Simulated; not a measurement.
# CO on C (001), part 2 of 3

Aim: for C, find where and how strongly CO adsorbs.

DFT PBEsol, scalar-relativistic, plane waves, PAW. Earlier steps stand in the parts before.

## Step 4: CO at the hollow (nearest C) site

A COD entry behind a cell of this session may itself be a prediction, so a difference from it is no test against experiment.

input.yaml

```yaml
crystal:
  lattice:
    - [2.4988149586, 0.0, 0.0]
    - [-1.2494074793, 2.1640372335, 0.0]
    - [0.0, 0.0, 24.8334504413]
  atoms:
    - { symbol: C, position: [0.6666666667, 0.3333333333, 0.3422802651] }
    - { symbol: C, position: [0.3333333333, 0.6666666667, 0.3633250558] }
    - { symbol: C, position: [0.3333333333, 0.6666666667, 0.4260550849] }
    - { symbol: C, position: [0.6666666667, 0.3333333333, 0.4393822341] }
    - { symbol: C, position: [0.6666666667, 0.3333333333, 0.5651500068] }
    - { symbol: C, position: [0.3333333333, 0.6666666667, 0.5653275935] }
    - { symbol: C, position: [0.0, 0.0, 0.5902939187] }
    - { symbol: O, position: [0.0, 0.0, 0.6366024252] }
basis:
  ecutwfc: 420
kpoints:
  mp_grid: { grid: [12, 12, 1] }
hamiltonian:
  xc: pbesol
scf:
  occupations: { method: gaussian, width: 0.05 }
output:
  forces: true
  eigenvalues: true
relax:
  adjacent_minimum: "off"
  f_tol: 0.03
  max_steps: 70
  constraints: [{ sites: [0, 1, 2] }]
efield:
  axis: 3
  dipole_correction: true
  ramp_width: 0.04
```

Started as:

```
dft run input.yaml --threads 1 --pin off --max-ram 2560MiB --backend cpu --events-out ev --progress --plain --runs-dir out
```

Output:

```text
Warning: RAYON_NUM_THREADS=1 ignored (pool sized by the plan → 1); use --threads N
Engine: dft, x86_64-unknown-linux-gnu
Pseudopotentials: kind: paw
Pseudopotential: C, paw, valence charge 4, recommended cutoff 420 eV (normal), C.paw
Pseudopotential: O, paw, valence charge 6, recommended cutoff 420 eV (normal), O.paw
Functional definition: PBEsol
  exchange = pbesol_x
  correlation = pbesol_c
Crystal: 8 atoms, lattice volume = 134.288 Å³
Basis set: ecut = 420 eV, 2597 PW (Γ), exchange–correlation on 36×36×360 points (8 copies of the dense FFT grid, shifted against one another)
Bands: 25, of which v1, the nominal top of the filled ones, is band 17 counted from 1 (16 counted from 0)
Symmetry: 6 space group operations
Space group: P3m1 (ITA 156), of the structure as read, at distance tolerance 5.1e-5 Å
k-points: 19 of 144 (time reversal used)
Non-local potential: C, projectors of the file, l = 0: 2, l = 1: 2, l = 2: 1
Non-local potential: O, projectors of the file, l = 0: 2, l = 1: 2, l = 2: 1
PAW form: soft (Blöchl's): semilocal exchange-correlation on the pseudo side does not see the compensation charge
PAW frozen core: C, regenerated for the run's functional, and the local potential with it (the file was generated under x = pbe(κ = 0.804, μ = 0.2195149727645171), c = pbe(β = 0.06672455060314922))
PAW frozen core: O, regenerated for the run's functional, and the local potential with it (the file was generated under x = pbe(κ = 0.804, μ = 0.2195149727645171), c = pbe(β = 0.06672455060314922))
PAW one-centre angular grid: C, 110 points (default); XC on 64 Gauss nodes
PAW one-centre angular grid: O, 110 points (default); XC on 64 Gauss nodes
Initial density: superposition of atomic densities (neutral atoms: chi_scale 0, normalization atom), corrected by the library's trained network
Initial wavefunctions: pseudopotential atomic-orbital guess
Functional: x = pbesol(κ = 0.804, μ = 0.12345679012345678), c = pbesol(β = 0.046)
SCF iter   1: F=—  HF=-2271.762068 eV  |F-HF|=—  |Δ(HF+E_count)|=         —  Δρ=5.93e-2  dr2=1.07e2  ethr=1.77e-3  p=0.157 e·Å  D=2.11e-1 V/Å  ΔV_dip=-5.25 eV  dr2_dipole=4.54e1  V_vac-E_F(+/−)=4.02/9.27 eV  ⟨swp⟩=10.3  Hψ=3555  notcnv=0  defer=20
efield: sawtooth ramp at fractional position 0.9694 (placed from the atoms, in the widest stretch of the axis that holds none; the zero of the levels goes with the place), width 0.0400; the density the first Hamiltonian is built on has a dipole p = 0.157 e·Å; the dipole correction subtracts the counter field D = 2.11e-1 V/Å, which shifts the + side's vacuum level by -5.25 eV against the − side's; the planar-averaged density in the ramp window peaks in size at 5.9e-5 e/Å³
preconditioner: auto → LDOS  [metal: Δε(μ)=0.052 eV  Ē_g=16.224 eV  σ=0.050 eV  W_gap=0.48  n_scr=16 (ndim 8)  ℏωp=18.6 eV  f_vac=0.590  D(μ)=3.19/eV (n_scr^D=16)  β→1.0]
SCF iter   2: F=—  HF=-2352.960949 eV  |F-HF|=—  |Δ(HF+E_count)|=    8.12e1  Δρ=3.35e-1  dr2=2.83e3  ethr=1.77e-3  p=-0.790 e·Å  D=-1.06e0 V/Å  ΔV_dip=26.44 eV  dr2_dipole=1.64e3  V_vac-E_F(+/−)=23.23/-3.21 eV  ⟨swp⟩=13.6  Hψ=3022  notcnv=0  defer=88  recentre
SCF iter   3: F=—  HF=-2270.179407 eV  |F-HF|=—  |Δ(HF+E_count)|=    8.28e1  Δρ=3.66e-2  dr2=3.67e1  ethr=1.77e-3  p=0.104 e·Å  D=1.40e-1 V/Å  ΔV_dip=-3.47 eV  dr2_dipole=1.69e1  V_vac-E_F(+/−)=5.23/8.71 eV  ⟨swp⟩=6.4  Hψ=2543  notcnv=0  defer=45
SCF iter   4: F=—  HF=-2269.398799 eV  |F-HF|=—  |Δ(HF+E_count)|=   7.81e-1  Δρ=2.02e-2  dr2=2.67e0  ethr=1.77e-3  p=0.093 e·Å  D=1.26e-1 V/Å  ΔV_dip=-3.12 eV  dr2_dipole=1.05e0  V_vac-E_F(+/−)=6.98/10.12 eV  ⟨swp⟩=4.5  Hψ=874  notcnv=0  defer=53
SCF iter   5: F=—  HF=-2269.432889 eV  |F-HF|=—  |Δ(HF+E_count)|=   3.41e-2  Δρ=3.16e-2  dr2=5.92e0  ethr=1.77e-3  p=0.049 e·Å  D=6.64e-2 V/Å  ΔV_dip=-1.65 eV  dr2_dipole=5.45e-1  V_vac-E_F(+/−)=7.21/8.86 eV  ⟨swp⟩=4.1  Hψ=863  notcnv=0  defer=47
SCF iter   6: F=—  HF=-2269.234307 eV  |F-HF|=—  |Δ(HF+E_count)|=   1.99e-1  Δρ=1.40e-2  dr2=1.04e0  ethr=1.77e-3  p=0.068 e·Å  D=9.15e-2 V/Å  ΔV_dip=-2.27 eV  dr2_dipole=9.41e-2  V_vac-E_F(+/−)=7.51/9.77 eV  ⟨swp⟩=2.8  Hψ=627  notcnv=0  defer=48
SCF iter   7: F=—  HF=-2269.182457 eV  |F-HF|=—  |Δ(HF+E_count)|=   5.19e-2  Δρ=7.95e-3  dr2=6.25e-1  ethr=1.77e-3  p=0.013 e·Å  D=1.78e-2 V/Å  ΔV_dip=-0.44 eV  dr2_dipole=2.87e-1  V_vac-E_F(+/−)=7.55/7.98 eV  ⟨swp⟩=2.5  Hψ=694  notcnv=0  defer=51
SCF iter   8: F=—  HF=-2269.167047 eV  |F-HF|=—  |Δ(HF+E_count)|=   1.54e-2  Δρ=3.54e-3  dr2=1.17e-1  ethr=1.77e-3  p=-0.002 e·Å  D=-2.84e-3 V/Å  ΔV_dip=0.07 eV  dr2_dipole=6.55e-2  V_vac-E_F(+/−)=7.63/7.55 eV  ⟨swp⟩=1.5  Hψ=460  notcnv=0  defer=50
SCF iter   9: F=—  HF=-2269.160310 eV  |F-HF|=—  |Δ(HF+E_count)|=   6.74e-3  Δρ=1.34e-3  dr2=6.38e-3  ethr=3.45e-4  p=-0.022 e·Å  D=-2.96e-2 V/Å  ΔV_dip=0.73 eV  dr2_dipole=4.16e-3  V_vac-E_F(+/−)=7.73/6.99 eV  ⟨swp⟩=2.7  Hψ=511  notcnv=0  defer=49
SCF iter  10: F=—  HF=-2269.158697 eV  |F-HF|=—  |Δ(HF+E_count)|=   1.61e-3  Δρ=6.17e-4  dr2=7.12e-3  ethr=1.88e-5  p=-0.045 e·Å  D=-6.03e-2 V/Å  ΔV_dip=1.50 eV  dr2_dipole=4.42e-3  V_vac-E_F(+/−)=7.74/6.24 eV  ⟨swp⟩=2.8  Hψ=767  notcnv=0  defer=49
SCF iter  11: F=—  HF=-2269.158533 eV  |F-HF|=—  |Δ(HF+E_count)|=   1.64e-4  Δρ=4.72e-4  dr2=1.51e-3  ethr=1.88e-5  p=-0.051 e·Å  D=-6.89e-2 V/Å  ΔV_dip=1.71 eV  dr2_dipole=5.89e-4  V_vac-E_F(+/−)=7.77/6.06 eV  ⟨swp⟩=1.6  Hψ=447  notcnv=0  defer=49
SCF iter  12: F=—  HF=-2269.158486 eV  |F-HF|=—  |Δ(HF+E_count)|=   4.75e-5  Δρ=7.14e-5  dr2=6.29e-5  ethr=4.45e-6  p=-0.053 e·Å  D=-7.20e-2 V/Å  ΔV_dip=1.79 eV  dr2_dipole=2.94e-5  V_vac-E_F(+/−)=7.79/6.00 eV  ⟨swp⟩=1.7  Hψ=505  notcnv=0  defer=49
SCF iter  13: F=-2269.158484 eV  HF=-2269.158493 eV  |F-HF|=8.27e-6  |Δ(HF+E_count)|=   6.79e-6  Δρ=3.64e-5  dr2=8.14e-6  ethr=6.62e-8  p=-0.054 e·Å  D=-7.25e-2 V/Å  ΔV_dip=1.80 eV  dr2_dipole=9.99e-7  V_vac-E_F(+/−)=7.79/5.99 eV  ⟨swp⟩=22.4  Hψ=4282  notcnv=0
SCF 1 converged in 13 iterations: F = -2269.158484 eV  dr2 = 8.14e-6
relax step   1: F+E_penalty+E_count = -2269.15848430 eV  Δ(F+E_penalty+E_count) = +0.000e0 eV  max|allowed force component| = 9.336e0 eV/Å  Δτ_max = 0.0000 Å  (13 SCF iters, dr2 threshold 2.25e-5 eV, accepted)
[... from here on, the SCF cycles and remarks between the steps are left out ...]
relax step   2: F+E_penalty+E_count = -2271.20934109 eV  Δ(F+E_penalty+E_count) = -2.051e0 eV  max|allowed force component| = 1.071e1 eV/Å  Δτ_max = 0.0980 Å  (7 SCF iters, dr2 threshold 1.00e-4 eV, accepted)
relax step   3: F+E_penalty+E_count = -2274.85029832 eV  Δ(F+E_penalty+E_count) = -3.641e0 eV  max|allowed force component| = 1.188e1 eV/Å  Δτ_max = 0.1946 Å  (10 SCF iters, dr2 threshold 1.00e-4 eV, accepted)
relax step   4: F+E_penalty+E_count = -2276.88965745 eV  Δ(F+E_penalty+E_count) = -2.039e0 eV  max|allowed force component| = 1.215e1 eV/Å  Δτ_max = 0.1976 Å  (8 SCF iters, dr2 threshold 1.00e-4 eV, accepted)
relax step   5: F+E_penalty+E_count = -2279.05739725 eV  Δ(F+E_penalty+E_count) = -2.168e0 eV  max|allowed force component| = 8.766e0 eV/Å  Δτ_max = 0.1949 Å  (8 SCF iters, dr2 threshold 1.00e-4 eV, accepted)
relax step   6: F+E_penalty+E_count = -2280.01240064 eV  Δ(F+E_penalty+E_count) = -9.550e-1 eV  max|allowed force component| = 4.255e0 eV/Å  Δτ_max = 0.1945 Å  (10 SCF iters, dr2 threshold 1.00e-4 eV, accepted)
relax step   7: F+E_penalty+E_count = -2280.29839167 eV  Δ(F+E_penalty+E_count) = -2.860e-1 eV  max|allowed force component| = 2.638e0 eV/Å  Δτ_max = 0.1947 Å  (7 SCF iters, dr2 threshold 1.00e-4 eV, accepted)
relax step   8: F+E_penalty+E_count = -2280.38921999 eV  Δ(F+E_penalty+E_count) = -9.083e-2 eV  max|allowed force component| = 1.100e0 eV/Å  Δτ_max = 0.2000 Å  (7 SCF iters, dr2 threshold 1.00e-4 eV, accepted)
relax step   9: F+E_penalty+E_count = -2280.44889614 eV  Δ(F+E_penalty+E_count) = -5.968e-2 eV  max|allowed force component| = 6.995e-1 eV/Å  Δτ_max = 0.1840 Å  (7 SCF iters, dr2 threshold 1.00e-4 eV, accepted)
relax step  10: F+E_penalty+E_count = -2280.52172019 eV  Δ(F+E_penalty+E_count) = -7.282e-2 eV  max|allowed force component| = 5.108e-1 eV/Å  Δτ_max = 0.2000 Å  (7 SCF iters, dr2 threshold 8.51e-5 eV, accepted)
relax step  11: F+E_penalty+E_count = -2280.57188028 eV  Δ(F+E_penalty+E_count) = -5.016e-2 eV  max|allowed force component| = 1.302e0 eV/Å  Δτ_max = 0.1954 Å  (7 SCF iters, dr2 threshold 1.00e-4 eV, accepted)
relax step  12: F+E_penalty+E_count = -2280.60868930 eV  Δ(F+E_penalty+E_count) = -3.681e-2 eV  max|allowed force component| = 5.358e-1 eV/Å  Δτ_max = 0.2000 Å  (7 SCF iters, dr2 threshold 1.00e-4 eV, accepted)
relax step  13: F+E_penalty+E_count = -2280.62981701 eV  Δ(F+E_penalty+E_count) = -2.113e-2 eV  max|allowed force component| = 1.063e-1 eV/Å  Δτ_max = 0.1941 Å  (7 SCF iters, dr2 threshold 4.86e-5 eV, accepted)
relax step  14: F+E_penalty+E_count = -2280.64160215 eV  Δ(F+E_penalty+E_count) = -1.179e-2 eV  max|allowed force component| = 7.707e-2 eV/Å  Δτ_max = 0.1931 Å  (10 SCF iters, accepted)
relax step  15: F+E_penalty+E_count = -2280.64763623 eV  Δ(F+E_penalty+E_count) = -6.034e-3 eV  max|allowed force component| = 3.363e-2 eV/Å  Δτ_max = 0.1937 Å  (12 SCF iters, accepted)
relax step  16: F+E_penalty+E_count = -2280.64927868 eV  Δ(F+E_penalty+E_count) = -1.642e-3 eV  max|allowed force component| = 1.911e-2 eV/Å  Δτ_max = 0.1419 Å  (12 SCF iters, accepted)
relax step  17: F+E_penalty+E_count = -2280.64942186 eV  Δ(F+E_penalty+E_count) = -1.432e-4 eV  max|allowed force component| = 6.470e-3 eV/Å  Δτ_max = 0.0473 Å  (10 SCF iters, accepted)
SCF converged after 10 iterations
Free energy (F): -2280.649422 eV
Harris-Foulkes:  -2280.649422 eV  (|F-HF|=1.67e-8)
Internal energy: -2280.648575 eV  (E = F + TS)
E sigma→0 (E₀):  -2280.648999 eV
Entropy (-TS):   -0.000846 eV (-0.106 meV/atom)
Fermi energy:    0.646709 eV
Dipole field:    D = 0.010918 V/Å  (p = 0.008102 e·Å, saw-weighted, corrected)
Work function:   Φ+ = 5.7458 eV   Φ− = 6.0170 eV
Levels:          The Fermi level and band energies are counted from a zero that moves with the ramp; work functions are not
--- Per-component energies (eV) ---
  E_band       = -289.291266
  E_kinetic    = 798.351573
  E_local      = -21238.793316  (includes V_loc(G=0)·N_el)
  E_nonlocal   = 241.229126
  E_hartree    = 10247.568097
  E_xc         = -402.371331
  E_vxc        = -502.759898  (∫ρ·V_xc dr)
  E_paw        = -818.928039  (= ΣΔE_a)
  E_vpaw       = -82.080634  (= ΣTr[D̂ρ^β])
  E_aug_tail   = 0.002505  (compensation charges beyond the density's cutoff)
  E_efield     = 0.000044  (sawtooth field / dipole correction)
  E_vefield    = -0.381855  (∫n·V_field dr)
  E_ewald      = 8892.109774
  E_core_change = 0.182991  (= ΣΔE_core)
  E_smearing   = -0.000846  (= −TS)
  E_closure    = 0.000000  (closes the sum)
  Σ components = -2280.649422   (vs F -2280.649422, Δ=0.00e0)
--- Forces (eV/Å), atoms counted from 1 ---
  atom   1  C      0.00000000     0.00000000     3.73241486
  atom   2  C     -0.00000000    -0.00000000    -7.12598006
  atom   3  C      0.00000000    -0.00000000     3.39495687
  atom   4  C      0.00000000     0.00000000    -0.00198336
  atom   5  C      0.00000000     0.00000000     0.00603993
  atom   6  C      0.00000000    -0.00000000    -0.00646954
  atom   7  C      0.00000000    -0.00000000    -0.00292885
  atom   8  O      0.00000000    -0.00000000     0.00392411
  max |Σ_I F_I| component: 2.60e-5 eV/Å
--- Band table (eV; the first three rows and the last of 19) ---
  k-point 0: bands = ["-24.3694", "-20.6457", "-18.4112", "-16.7525", "-9.8275", "-9.5965", "-6.7943", "-5.6122", "-3.4922", "-3.4922", "-2.5617", "-2.5617", "-2.2787", "-2.2787", "-2.0356", "-0.0128", "-0.0128", "2.7081", "6.1906", "6.4554", "7.0369", "7.0419", "7.0419", "7.4445", "7.5214"]
  k-point 1: bands = ["-24.2891", "-20.4753", "-18.2510", "-16.5913", "-9.7086", "-9.4392", "-6.6483", "-5.6466", "-3.6498", "-3.5681", "-3.3693", "-2.9194", "-2.9036", "-2.6056", "-1.9074", "-0.7053", "-0.3396", "2.7283", "6.4036", "6.6320", "6.9641", "7.0784", "7.3149", "7.4048", "7.6049"]
  k-point 2: bands = ["-24.0624", "-19.9662", "-17.7723", "-16.1093", "-9.3694", "-8.9857", "-6.4479", "-5.6822", "-5.2541", "-4.5276", "-3.8358", "-3.7715", "-3.6963", "-3.3723", "-2.5793", "-1.3117", "-1.0996", "2.5356", "5.8433", "6.7832", "7.0801", "7.1032", "7.3579", "7.8916", "8.2784"]
  k-point 18: bands = ["-22.8029", "-13.9870", "-13.0777", "-11.6698", "-11.6671", "-10.3273", "-10.0285", "-9.9388", "-9.5645", "-7.3977", "-7.3801", "-7.3326", "-7.3326", "-4.7804", "-1.6014", "-0.7839", "0.7338", "0.7481", "2.0365", "2.2805", "2.3043", "7.2083", "9.3788", "10.7100", "13.0278"]
--- Relaxed structure (17 steps of the walk, 17 accepted, 0 SCFs on fresh bases) ---
  F+E_penalty+E_count = -2280.64942186 eV   max|allowed force component| = 6.470e-3 eV/Å
  atoms:
    - { symbol: C, position: [0.6666666666666666, 0.3333333333333333, 0.3422802651] }
    - { symbol: C, position: [0.3333333333333333, 0.6666666666666666, 0.3633250558] }
    - { symbol: C, position: [0.3333333333333333, 0.6666666666666666, 0.4260550849] }
    - { symbol: C, position: [0.6666666666666666, 0.3333333333333333, 0.43937261269825184] }
    - { symbol: C, position: [0.6666666666666666, 0.3333333333333333, 0.565885312592445] }
    - { symbol: C, position: [0.3333333333333333, 0.6666666666666666, 0.5660678737153945] }
    - { symbol: C, position: [7.804232849660654e-17, -9.96767294166628e-33, 0.6963921829449767] }
    - { symbol: O, position: [7.755402826040726e-17, -1.803674151349136e-32, 0.7420368470342084] }
```

Wall time 81 s (1 thread of Intel Xeon 6975P-C (Granite Rapids), shared host); peak memory 0.41 GiB.

The steps of the relaxation:

```csv
step,energy from step 1 (eV/cell),largest force component (eV/Å)
1,0.0000,9.3362
2,-2.0509,10.7084
3,-5.6918,11.8812
4,-7.7312,12.1502
5,-9.8989,8.7657
6,-10.8539,4.2554
7,-11.1399,2.6380
8,-11.2307,1.1003
9,-11.2904,0.6995
10,-11.3632,0.5108
11,-11.4134,1.3025
12,-11.4502,0.5358
13,-11.4713,0.1063
14,-11.4831,0.0771
15,-11.4892,0.0336
16,-11.4908,0.0191
17,-11.4909,0.0065
```

Step 1 is the start.

From the log: work function 5.75 eV (top face), 6.02 eV (bottom face); dipole along +c 0.008 e·Å per cell.

Plane-averaged electrostatic potential energy of an electron across the slab, counted from the Fermi level:

(z (Å), V (eV)): (2.76, 6.02), (3.31, 6.02), (3.59, 6.02), (4.14, 6.02), (4.41, 6.02), (4.97, 6.02), (5.52, 6.01), (5.79, 6.01), (6.35, 5.97), (6.62, 5.90), (7.17, 5.38), (7.73, 2.42), (8.00, -2.94), (8.55, -18.62), (8.83, -20.58), (9.38, -9.00), (9.66, -2.97), (10.21, -10.42), (10.76, -25.19), (11.04, -18.92), (11.59, -0.28), (11.86, 2.75), (12.42, 4.21), (12.97, 2.84), (13.24, 0.00), (13.80, -21.19), (14.07, -27.52), (14.62, -6.23), (15.18, 3.32), (15.45, 4.49), (16.00, 5.07), (16.28, 4.47), (16.83, -3.47), (17.38, -13.71), (17.66, -8.25), (18.21, -8.33), (18.49, -8.75), (19.04, 2.10), (19.31, 4.80), (19.87, 5.65), (20.42, 5.73), (20.69, 5.74), (21.25, 5.74), (21.52, 5.74), (22.07, 5.74), (22.63, 5.74), (22.90, 5.75), (23.45, 5.75), (23.73, 5.75), (24.28, 5.80)

[end of part 2 of 3]
